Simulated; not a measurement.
# CH₃F₂GaSe: one molecule under many settings

Aim: run CH₃F₂GaSe under a spread of inputs, and see what each costs and gives.

The runs use an electronic-structure code, Gaussian basis; the settings change from run to run.

## 1. The molecule

The structure was relaxed beforehand with PBE0-D4 in a triple-zeta def2 set.

SMILES `C[Se][Ga]([F])[F]`, 8 atoms, charge 0, spin multiplicity 1.

Atoms are counted from 1 here; the program's logs count them from 0.

Bond lengths: C1–Se2 1.965 Å, C1–H6 1.086 Å, C1–H7 1.088 Å, C1–H8 1.086 Å, Se2–Ga3 2.281 Å, Ga3–F4 1.746 Å, Ga3–F5 1.740 Å. Angles: Se2–C1–H6 110.6°, Se2–C1–H7 105.2°, Se2–C1–H8 110.3°, H6–C1–H7 109.9°, H6–C1–H8 110.7°, H7–C1–H8 110.0°, C1–Se2–Ga3 97.1°, Se2–Ga3–F4 121.2°, Se2–Ga3–F5 124.8°, F4–Ga3–F5 114.0°.

## 2. B2GP-PLYP/6-31G

This run has density fitting with def2-universal-jkfit, relativity set to none.

in.yaml

```yaml
crystal:
  periodic: [false, false, false]
  atoms:
    - {symbol: C, position_ang: [-0.861345, -0.632894, 0.985626]}
    - {symbol: Se, position_ang: [0.751507, 0.476411, 1.157420]}
    - {symbol: Ga, position_ang: [1.102059, 0.808422, -1.072155]}
    - {symbol: F, position_ang: [0.053814, 0.088562, -2.269259]}
    - {symbol: F, position_ang: [2.395897, 1.758702, -1.742900]}
    - {symbol: H, position_ang: [-0.672827, -1.484546, 0.338555]}
    - {symbol: H, position_ang: [-1.080748, -0.976011, 1.994949]}
    - {symbol: H, position_ang: [-1.688348, -0.038648, 0.607776]}
basis:
  gaussian: {orbitals: 6-31G, fitting: {mean_field: def2-universal-jkfit}}
hamiltonian: {xc: {name: B2GP-PLYP}, pseudopotentials: {relativity: none}}
output: {forces: true}
```

Command:

```sh
> dft run in.yaml --threads 4 --pin off --events-out ev --progress --plain --max-ram 10444MiB
```

Log (excerpt; [...] marks lines left out):

```text
Functional definition: B2GP-PLYP
  name "B2GP-PLYP"
  cite "Karton, Tarnopolsky, Lamère, Schatz & Martin, J. Phys. Chem. A 112, 12868 (2008) doi:10.1021/jp801805p"
  cite "Becke, Phys. Rev. A 38, 3098 (1988) doi:10.1103/PhysRevA.38.3098"
  cite "Lee, Yang & Parr, Phys. Rev. B 37, 785 (1988) doi:10.1103/PhysRevB.37.785"
[...]
815 factors; integrals over basis functions are off by at most 4.2e-2 eV
[...]
mean field -124184.98651447 eV, -4563.7140787996 hartree, gradient 2.0e-6 eV, S^2 0.000000; 0 other end points of the search recorded, 0 dependent functions left out
21 core orbitals not correlated: weight in the atoms' cores, before any rotation towards them, 1.000 or more for the frozen orbitals, at most 0.000 for the correlated occupied ones
reference -124184.98663990 eV, -4563.7140834092 hartree; 25, 25 occupied and 45, 45 virtual orbitals, 815 factors
second order -23.28122789 eV of doubles, -0.00000000 eV of singles
[...]
Total energy: -124193.36788194 eV, -4564.0220883731 hartree
Atom 0 at    -0.861345    -0.632894     0.985626 Å, force    -0.521423    -0.361037    -0.008354 eV/Å
Atom 1 at     0.751507     0.476411     1.157420 Å, force     0.635854     0.410495     0.706327 eV/Å
Atom 2 at     1.102059     0.808422    -1.072155 Å, force     0.021213     0.028806    -0.123565 eV/Å
Atom 3 at     0.053814     0.088562    -2.269259 Å, force    -0.306414    -0.213790    -0.321774 eV/Å
Atom 4 at     2.395897     1.758702    -1.742900 Å, force     0.412152     0.301698    -0.205485 eV/Å
Atom 5 at    -0.672827    -1.484546     0.338555 Å, force    -0.093049    -0.048436     0.001981 eV/Å
Atom 6 at    -1.080748    -0.976011     1.994949 Å, force    -0.079549    -0.045560    -0.048619 eV/Å
Atom 7 at    -1.688348    -0.038648     0.607776 Å, force    -0.068784    -0.072176    -0.000511 eV/Å
Dipole moment:    -0.388436    -0.285869     0.527410 e Å
```

It took 3.5 s on 4 threads of Arm Neoverse V1, shared host; peak memory 0.44 GiB.

Largest force 1.035 eV/Å, dipole 3.43 D.

## 3. r2SCANh/cc-pVTZ

Options: D3(BJ) with three-body dispersion.

Edit in.yaml of step 2 so:

```diff
@@ -12,4 +12,4 @@
 basis:
-  gaussian: {orbitals: 6-31G, fitting: {mean_field: def2-universal-jkfit}}
-hamiltonian: {xc: {name: B2GP-PLYP}, pseudopotentials: {relativity: none}}
+  gaussian: {orbitals: cc-pVTZ}
+hamiltonian: {xc: {name: r2SCANh}, dispersion: d3bjatm}
 output: {forces: true}
```

The command is unchanged.

Log (excerpt; [...] marks lines left out):

```text
Functional definition: r2SCANh
  name "r2SCANh"
  cite "Bursch, Neugebauer, Ehlert & Grimme, J. Chem. Phys. 156, 134105 (2022) doi:10.1063/5.0086040"
  cite "Furness, Kaplan, Ning, Perdew & Sun, J. Phys. Chem. Lett. 11, 8208 (2020) doi:10.1021/acs.jpclett.0c02405"
  cite "Furness, Kaplan, Ning, Perdew & Sun, J. Phys. Chem. Lett. 11, 9248 (2020) doi:10.1021/acs.jpclett.0c03077"
  parent r2scan
[...]
1392 factors; their error is unknown
[...]
mean field -124251.37290756 eV, -4566.1537337474 hartree, gradient 7.6e-6 eV, S^2 0.000000; 0 other end points of the search recorded, 0 dependent functions left out
[...]
reference -124251.37292044 eV, -4566.1537342208 hartree; 46, 46 occupied and 172, 172 virtual orbitals, 1392 factors
Total energy: -124251.42185745 eV, -4566.1555326227 hartree
Atom 0 at    -0.861345    -0.632894     0.985626 Å, force    -0.161520    -0.113429    -0.019945 eV/Å
Atom 1 at     0.751507     0.476411     1.157420 Å, force     0.093889     0.067532    -0.069203 eV/Å
Atom 2 at     1.102059     0.808422    -1.072155 Å, force    -0.001439     0.002783    -0.059624 eV/Å
Atom 3 at     0.053814     0.088562    -2.269259 Å, force     0.087984     0.060175     0.110394 eV/Å
Atom 4 at     2.395897     1.758702    -1.742900 Å, force    -0.113972    -0.084759     0.050271 eV/Å
Atom 5 at    -0.672827    -1.484546     0.338555 Å, force    -0.009300     0.081534     0.051353 eV/Å
Atom 6 at    -1.080748    -0.976011     1.994949 Å, force     0.023287     0.034400    -0.091343 eV/Å
Atom 7 at    -1.688348    -0.038648     0.607776 Å, force     0.081071    -0.048236     0.028097 eV/Å
Dipole moment:    -0.365185    -0.269561     0.522687 e Å
```

Wall time 8 s (4 threads of Arm Neoverse V1, shared host); peak memory 0.74 GiB.

Largest force 0.198 eV/Å, dipole 3.33 D.

## 4. SPW92/x2c-TZVPPall

Options: a grid of angular degree 11.

Edit in.yaml of step 3 so:

```diff
@@ -12,4 +12,4 @@
 basis:
-  gaussian: {orbitals: cc-pVTZ}
-hamiltonian: {xc: {name: r2SCANh}, dispersion: d3bjatm}
+  gaussian: {orbitals: x2c-TZVPPall, final_grid: {core_spheres: 5, valence_spheres: 4, degree: 11}}
+hamiltonian: {xc: {name: SPW92}}
 output: {forces: true}
```

Same command.

Log (excerpt; [...] marks lines left out):

```text
Functional definition: SPW92
  name "SPW92"
  cite "Dirac, Proc. Camb. Phil. Soc. 26, 376 (1930) doi:10.1017/S0305004100016108"
  cite "Slater, Phys. Rev. 81, 385 (1951) doi:10.1103/PhysRev.81.385"
  cite "Perdew & Wang, Phys. Rev. B 45, 13244 (1992) doi:10.1103/PhysRevB.45.13244"
[...]
1410 factors; their error is unknown
[...]
mean field -125319.47994533 eV, -4605.4059433964 hartree, gradient 1.1e-5 eV, S^2 0.000000; 0 other end points of the search recorded, 0 dependent functions left out
[...]
reference -125319.47998311 eV, -4605.4059447847 hartree; 46, 46 occupied and 185, 185 virtual orbitals, 1410 factors
Total energy: -125319.47998311 eV, -4605.4059447847 hartree
Relativity: scalar
Atom 0 at    -0.861345    -0.632894     0.985626 Å, force     0.678553     0.604337    -0.126217 eV/Å
Atom 1 at     0.751507     0.476411     1.157420 Å, force    -0.297892    -0.253170    -0.217568 eV/Å
Atom 2 at     1.102059     0.808422    -1.072155 Å, force     0.043037     0.082387     0.138987 eV/Å
Atom 3 at     0.053814     0.088562    -2.269259 Å, force     0.013411     0.010866     0.171615 eV/Å
Atom 4 at     2.395897     1.758702    -1.742900 Å, force    -0.125689    -0.114079     0.026939 eV/Å
Atom 5 at    -0.672827    -1.484546     0.338555 Å, force     0.062311    -0.360432    -0.152534 eV/Å
Atom 6 at    -1.080748    -0.976011     1.994949 Å, force    -0.052763    -0.138255     0.297142 eV/Å
Atom 7 at    -1.688348    -0.038648     0.607776 Å, force    -0.320968     0.168346    -0.138363 eV/Å
Dipole moment:    -0.361173    -0.269773     0.584854 e Å
```

Wall time 2.5 s (4 threads of Arm Neoverse V1, shared host); peak memory 0.58 GiB.

Largest force 0.917 eV/Å, dipole 3.55 D.

## 5. PBE0/aug-cc-pVDZ

Options: charge +1, multiplicity 2, D4 dispersion, high accuracy.

Edit in.yaml of step 4 so:

```diff
@@ -12,4 +12,7 @@
 basis:
-  gaussian: {orbitals: x2c-TZVPPall, final_grid: {core_spheres: 5, valence_spheres: 4, degree: 11}}
-hamiltonian: {xc: {name: SPW92}}
+  gaussian: {orbitals: aug-cc-pVDZ}
+total_charge: 1
+magnetization: {spin_polarized: true, initial_magnetization: 1}
+hamiltonian: {xc: {name: PBE0}, dispersion: d4}
+accuracy: high
 output: {forces: true}
```

The command is unchanged.

Log (excerpt; [...] marks lines left out):

```text
Functional definition: PBE0
  name "PBE0"
  cite "Adamo & Barone, J. Chem. Phys. 110, 6158 (1999) doi:10.1063/1.478522"
  cite "Perdew, Burke & Ernzerhof, Phys. Rev. Lett. 77, 3865 (1996) doi:10.1103/PhysRevLett.77.3865"
  parent pbe
[...]
3369 factors; integrals over basis functions are off by at most 4.6e-9 eV
[...]
mean field -124219.15914847 eV, -4564.9698999362 hartree, gradient 9.0e-8 eV, S^2 0.753872; 0 other end points of the search recorded, 0 dependent functions left out
[...]
reference -124219.15915639 eV, -4564.9699002272 hartree; 46, 45 occupied and 122, 123 virtual orbitals, 3369 factors
Total energy: -124219.30356378 eV, -4564.9752071010 hartree
Atom 0 at    -0.861345    -0.632894     0.985626 Å, force     0.430349     0.034206     0.625862 eV/Å
Atom 1 at     0.751507     0.476411     1.157420 Å, force    -0.677231    -0.500520     1.599399 eV/Å
Atom 2 at     1.102059     0.808422    -1.072155 Å, force     0.532665     0.486613    -3.031573 eV/Å
Atom 3 at     0.053814     0.088562    -2.269259 Å, force     0.060069     0.020062     0.706208 eV/Å
Atom 4 at     2.395897     1.758702    -1.742900 Å, force    -0.276817    -0.213449     0.580185 eV/Å
Atom 5 at    -0.672827    -1.484546     0.338555 Å, force     0.195796    -0.212259    -0.445422 eV/Å
Atom 6 at    -1.080748    -0.976011     1.994949 Å, force    -0.030496    -0.016969     0.280152 eV/Å
Atom 7 at    -1.688348    -0.038648     0.607776 Å, force    -0.234335     0.402317    -0.314811 eV/Å
Dipole moment:    -0.626664    -0.476964     1.319859 e Å
```

Run time: 27 s. Hardware: 4 threads of Arm Neoverse V1, shared host; peak memory 1.4 GiB.

Largest force 3.116 eV/Å, ⟨S²⟩ 0.754.

## 6. PBE0-DH/pcseg-2

Options: charge -1, multiplicity 2, finite nuclei, high accuracy.

Edit in.yaml of step 5 so:

```diff
@@ -12,6 +12,6 @@
 basis:
-  gaussian: {orbitals: aug-cc-pVDZ}
-total_charge: 1
+  gaussian: {orbitals: pcseg-2, nuclear_model: gaussian}
+total_charge: -1
 magnetization: {spin_polarized: true, initial_magnetization: 1}
-hamiltonian: {xc: {name: PBE0}, dispersion: d4}
+hamiltonian: {xc: {name: PBE0-DH}}
 accuracy: high
```

The command is unchanged.

Log (excerpt; [...] marks lines left out):

```text
Functional definition: PBE0-DH
  name "PBE0-DH"
  cite "Brémond & Adamo, J. Chem. Phys. 135, 024106 (2011) doi:10.1063/1.3604569"
  cite "Perdew, Burke & Ernzerhof, Phys. Rev. Lett. 77, 3865 (1996) doi:10.1103/PhysRevLett.77.3865"
[...]
3713 factors; integrals over basis functions are off by at most 1.3e-8 eV
[...]
mean field -124222.91605577 eV, -4565.1079637329 hartree, gradient 9.6e-8 eV, S^2 0.755286; 6 other end points of the search recorded, 0 dependent functions left out
21 core orbitals not correlated: weight in the atoms' cores, before any rotation towards them, 1.000 or more for the frozen orbitals, at most 0.000 for the correlated occupied ones
reference -124222.91605811 eV, -4565.1079638188 hartree; 26, 25 occupied and 171, 172 virtual orbitals, 3713 factors
second order -35.32834071 eV of doubles, -0.00000000 eV of singles
[...]
Total energy: -124227.33210070 eV, -4565.2702503907 hartree
Atom 0 at    -0.861345    -0.632894     0.985626 Å, force     0.187297     0.105524     0.119713 eV/Å
Atom 1 at     0.751507     0.476411     1.157420 Å, force    -0.319631    -0.353753     2.793952 eV/Å
Atom 2 at     1.102059     0.808422    -1.072155 Å, force    -0.243659    -0.041502    -0.558922 eV/Å
Atom 3 at     0.053814     0.088562    -2.269259 Å, force    -1.145452    -0.815018    -1.415047 eV/Å
Atom 4 at     2.395897     1.758702    -1.742900 Å, force     1.446704     1.021968    -0.614233 eV/Å
Atom 5 at    -0.672827    -1.484546     0.338555 Å, force     0.016835     0.063180    -0.089062 eV/Å
Atom 6 at    -1.080748    -0.976011     1.994949 Å, force    -0.005150     0.042935    -0.171738 eV/Å
Atom 7 at    -1.688348    -0.038648     0.607776 Å, force     0.063056    -0.023335    -0.064665 eV/Å
Dipole moment:    -0.240644    -0.200276     0.618390 e Å
```

Wall time 3 min (4 threads of Arm Neoverse V1, shared host); peak memory 2.1 GiB.

Largest force 2.834 eV/Å, ⟨S²⟩ 0.755.

## 7. B97/def2-mTZVPP

Set apart from the defaults: coordinates scaled by 0.96, high accuracy.

in.yaml

```yaml
crystal:
  periodic: [false, false, false]
  atoms:
    - {symbol: C, position_ang: [-0.826891, -0.607578, 0.946201]}
    - {symbol: Se, position_ang: [0.721447, 0.457355, 1.111123]}
    - {symbol: Ga, position_ang: [1.057977, 0.776086, -1.029269]}
    - {symbol: F, position_ang: [0.051662, 0.085020, -2.178489]}
    - {symbol: F, position_ang: [2.300061, 1.688354, -1.673184]}
    - {symbol: H, position_ang: [-0.645914, -1.425164, 0.325013]}
    - {symbol: H, position_ang: [-1.037518, -0.936970, 1.915151]}
    - {symbol: H, position_ang: [-1.620814, -0.037102, 0.583465]}
basis:
  gaussian: {orbitals: def2-mTZVPP}
hamiltonian: {xc: {name: B97}}
accuracy: high
```

Same command.

Log (excerpt; [...] marks lines left out):

```text
Functional definition: B97
  name "B97"
  cite "Becke, J. Chem. Phys. 107, 8554 (1997) doi:10.1063/1.475007"
[...]
      + integral(e_c_pw_opposite_spin*poly(b97_u_opposite, cos0, cos1, cos2))
3031 factors; integrals over basis functions are off by at most 2.0e-8 eV
[...]
mean field -124244.92418313 eV, -4565.9167474958 hartree, gradient 7.6e-8 eV, S^2 0.000000; 0 other end points of the search recorded, 0 dependent functions left out
reference -124244.92418540 eV, -4565.9167475792 hartree; 46, 46 occupied and 108, 108 virtual orbitals, 3031 factors
Total energy: -124244.92418540 eV, -4565.9167475792 hartree
```

Run time: 18 s. Hardware: 4 threads of Arm Neoverse V1, shared host; peak memory 1.1 GiB.

## 8. CAM-B3LYP/def2-TZVP

Options: atoms shaken by 0.08 Å, finite nuclei, a point charge of 0.50 e beside it.

in.yaml

```yaml
crystal:
  periodic: [false, false, false]
  atoms:
    - {symbol: C, position_ang: [-0.785105, -0.574072, 1.054302]}
    - {symbol: Se, position_ang: [0.824829, 0.433807, 1.247069]}
    - {symbol: Ga, position_ang: [1.058994, 0.777214, -1.370111]}
    - {symbol: F, position_ang: [0.017544, 0.098199, -2.230017]}
    - {symbol: F, position_ang: [2.394109, 1.731134, -1.782680]}
    - {symbol: H, position_ang: [-0.762213, -1.463169, 0.302339]}
    - {symbol: H, position_ang: [-1.089487, -1.125909, 1.895896]}
    - {symbol: H, position_ang: [-1.727003, 0.040929, 0.639786]}
basis:
  gaussian: {orbitals: def2-TZVP, nuclear_model: gaussian, point_charges: [{charge: 0.50, position_ang: [5.175, 0.527, -0.367]}]}
hamiltonian: {xc: {name: CAM-B3LYP}}
output: {forces: true}
```

Same command.

Log (excerpt; [...] marks lines left out):

```text
Functional definition: CAM-B3LYP
  name "CAM-B3LYP"
  cite "Yanai, Tew & Handy, Chem. Phys. Lett. 393, 51 (2004) doi:10.1016/j.cplett.2004.06.011"
  cite "Iikura, Tsuneda, Yanai & Hirao, J. Chem. Phys. 115, 3540 (2001) doi:10.1063/1.1383587"
  cite "Becke, Phys. Rev. A 38, 3098 (1988) doi:10.1103/PhysRevA.38.3098"
  cite "Lee, Yang & Parr, Phys. Rev. B 37, 785 (1988) doi:10.1103/PhysRevB.37.785"
  cite "Vosko, Wilk & Nusair, Can. J. Phys. 58, 1200 (1980) doi:10.1139/p80-159"
[...]
  # Exact exchange under (alpha + beta erf(omega r))/r, Becke's under what is left of 1/r.
[...]
1436 factors; their error is unknown
306 factors; integrals over basis functions are off by at most 9.9e-6 eV
[...]
mean field -124255.80019826 eV, -4566.3164336798 hartree, gradient 2.6e-5 eV, S^2 0.000000; 0 other end points of the search recorded, 0 dependent functions left out
[...]
reference -124255.80032149 eV, -4566.3164382082 hartree; 46, 46 occupied and 161, 161 virtual orbitals, 1436 factors
Total energy: -124255.80032149 eV, -4566.3164382082 hartree
Atom 0 at    -0.785105    -0.574072     1.054302 Å, force    -3.086939    -0.872266    -3.882414 eV/Å
Atom 1 at     0.824829     0.433807     1.247069 Å, force     0.571743     0.447470    -2.313911 eV/Å
Atom 2 at     1.058994     0.777214    -1.370111 Å, force     6.230042     3.971800     9.929671 eV/Å
Atom 3 at     0.017544     0.098199    -2.230017 Å, force    -7.801718    -5.066995    -6.920692 eV/Å
Atom 4 at     2.394109     1.731134    -1.782680 Å, force     1.444382     0.807144    -0.677851 eV/Å
Atom 5 at    -0.762213    -1.463169     0.302339 Å, force     0.599155     1.697371     0.900481 eV/Å
Atom 6 at    -1.089487    -1.125909     1.895896 Å, force    -0.138157     0.014571     1.705592 eV/Å
Atom 7 at    -1.727003     0.040929     0.639786 Å, force     2.235323    -1.059834     1.270259 eV/Å
Dipole moment:    -0.514913    -0.240606    -0.096618 e Å
```

It took 5.5 s on 4 threads of Arm Neoverse V1, shared host; peak memory 0.79 GiB.

Largest force 12.377 eV/Å, dipole 2.77 D.

## 9. B97/cc-pVTZ-DK

This run has atoms shaken by 0.03 Å.

in.yaml

```yaml
crystal:
  periodic: [false, false, false]
  atoms:
    - {symbol: C, position_ang: [-0.820104, -0.651030, 1.002782]}
    - {symbol: Se, position_ang: [0.729187, 0.484257, 1.107815]}
    - {symbol: Ga, position_ang: [1.122087, 0.758588, -1.094345]}
    - {symbol: F, position_ang: [0.032456, 0.054163, -2.262950]}
    - {symbol: F, position_ang: [2.417014, 1.759325, -1.730132]}
    - {symbol: H, position_ang: [-0.689578, -1.506127, 0.316744]}
    - {symbol: H, position_ang: [-1.102473, -0.934725, 2.026368]}
    - {symbol: H, position_ang: [-1.730921, -0.051958, 0.632928]}
basis:
  gaussian: {orbitals: cc-pVTZ-DK}
hamiltonian: {xc: {name: B97}}
```

The command is unchanged.

Log (excerpt; [...] marks lines left out):

```text
Functional definition: B97
  name "B97"
  cite "Becke, J. Chem. Phys. 107, 8554 (1997) doi:10.1063/1.475007"
[...]
      + integral(e_c_pw_opposite_spin*poly(b97_u_opposite, cos0, cos1, cos2))
1451 factors; their error is unknown
[...]
mean field -125538.80488000 eV, -4613.4659860817 hartree, gradient 4.8e-5 eV, S^2 0.000000; 0 other end points of the search recorded, 0 dependent functions left out
reference -125538.80490866 eV, -4613.4659871350 hartree; 46, 46 occupied and 172, 172 virtual orbitals, 1451 factors
Total energy: -125538.80490866 eV, -4613.4659871350 hartree
Relativity: scalar
```

Run time: 7 s. Hardware: 4 threads of Arm Neoverse V1, shared host; peak memory 0.64 GiB.

## 10. B3LYP5/6-31G

Options: atoms shaken by 0.15 Å, the search for lower states set to off.

in.yaml

```yaml
crystal:
  periodic: [false, false, false]
  atoms:
    - {symbol: C, position_ang: [-0.855065, -0.673945, 1.259553]}
    - {symbol: Se, position_ang: [0.631240, 0.629373, 1.005807]}
    - {symbol: Ga, position_ang: [1.253847, 0.761557, -0.904741]}
    - {symbol: F, position_ang: [0.038854, -0.201312, -2.231609]}
    - {symbol: F, position_ang: [2.304144, 1.825634, -1.669993]}
    - {symbol: H, position_ang: [-0.932880, -1.551880, 0.371438]}
    - {symbol: H, position_ang: [-1.033486, -1.012710, 1.951659]}
    - {symbol: H, position_ang: [-1.661942, 0.077679, 0.481059]}
basis:
  gaussian: {orbitals: 6-31G}
hamiltonian: {xc: {name: B3LYP5}}
scf: {lower_state_search: off}
```

Same command.

Log (excerpt; [...] marks lines left out):

```text
Functional definition: B3LYP5
  name "B3LYP5"
  cite "Stephens, Devlin, Chabalowski & Frisch, J. Phys. Chem. 98, 11623 (1994) doi:10.1021/j100096a001"
  cite "Becke, Phys. Rev. A 38, 3098 (1988) doi:10.1103/PhysRevA.38.3098"
  cite "Lee, Yang & Parr, Phys. Rev. B 37, 785 (1988) doi:10.1103/PhysRevB.37.785"
  cite "Vosko, Wilk & Nusair, Can. J. Phys. 58, 1200 (1980) doi:10.1139/p80-159"
[...]
889 factors; integrals over basis functions are off by at most 2.6e-4 eV
[...]
mean field -124216.21908717 eV, -4564.8618546762 hartree, gradient 9.8e-6 eV, S^2 0.000000; 0 other end points of the search recorded, 0 dependent functions left out
reference -124216.21934775 eV, -4564.8618642523 hartree; 46, 46 occupied and 45, 45 virtual orbitals, 889 factors
Total energy: -124216.21934775 eV, -4564.8618642523 hartree
Checks for a lower state left out: stability, starts, cluster_reference, orbital_swaps, neighbouring_geometries, increment
```

Wall time 0.95 s (4 threads of Arm Neoverse V1, shared host); peak memory 0.44 GiB.

## 11. All runs side by side

```tsv
level	charge	multiplicity	geometry	functions	energy (eV)	time
B2GP-PLYP/6-31G	0	1	relaxed	91	-124193.368	3.5 s
r2SCANh/cc-pVTZ	0	1	relaxed	218	-124251.422	8 s
SPW92/x2c-TZVPPall	0	1	relaxed	231	-125319.480	2.5 s
PBE0/aug-cc-pVDZ	1	2	relaxed	168	-124219.304	27 s
PBE0-DH/pcseg-2	-1	2	relaxed	218	-124227.332	3 min
B97/def2-mTZVPP	0	1	scaled	154	-124244.924	18 s
CAM-B3LYP/def2-TZVP	0	1	shaken, point charge	207	-124255.800	5.5 s
B97/cc-pVTZ-DK	0	1	shaken	218	-125538.805	7 s
B3LYP5/6-31G	0	1	shaken	91	-124216.219	0.95 s
```

## 12. Summary of results

| quantity | value |
| --- | --- |
| runs | 9 |
| quickest | B3LYP5/6-31G, 0.95 s |
| slowest | PBE0-DH/pcseg-2, 3 min |
| spread of total energies, same state and geometry | 1126.1 eV |
| dipole, same state and geometry | 3.33 to 3.55 D |

In words: PBE0-DH/pcseg-2 took 186 times as long as B3LYP5/6-31G. The jobs differ in tasks and options as well as level. Total energies at one charge and spin differ by 1126 eV between levels, so only differences within one level mean anything. Some of these runs are scalar-relativistic and others not, which shifts the totals of all-electron atoms past neon by eV; core potentials, where a basis has them, take the core out of the total altogether. At the PBE0-D4/def2-TZVP geometry and in the same state, runs without warnings or point charges leave forces up to 1.04 eV/Å (B2GP-PLYP/6-31G). At that geometry and state the dipole changes by 7 % between the lowest and highest value.
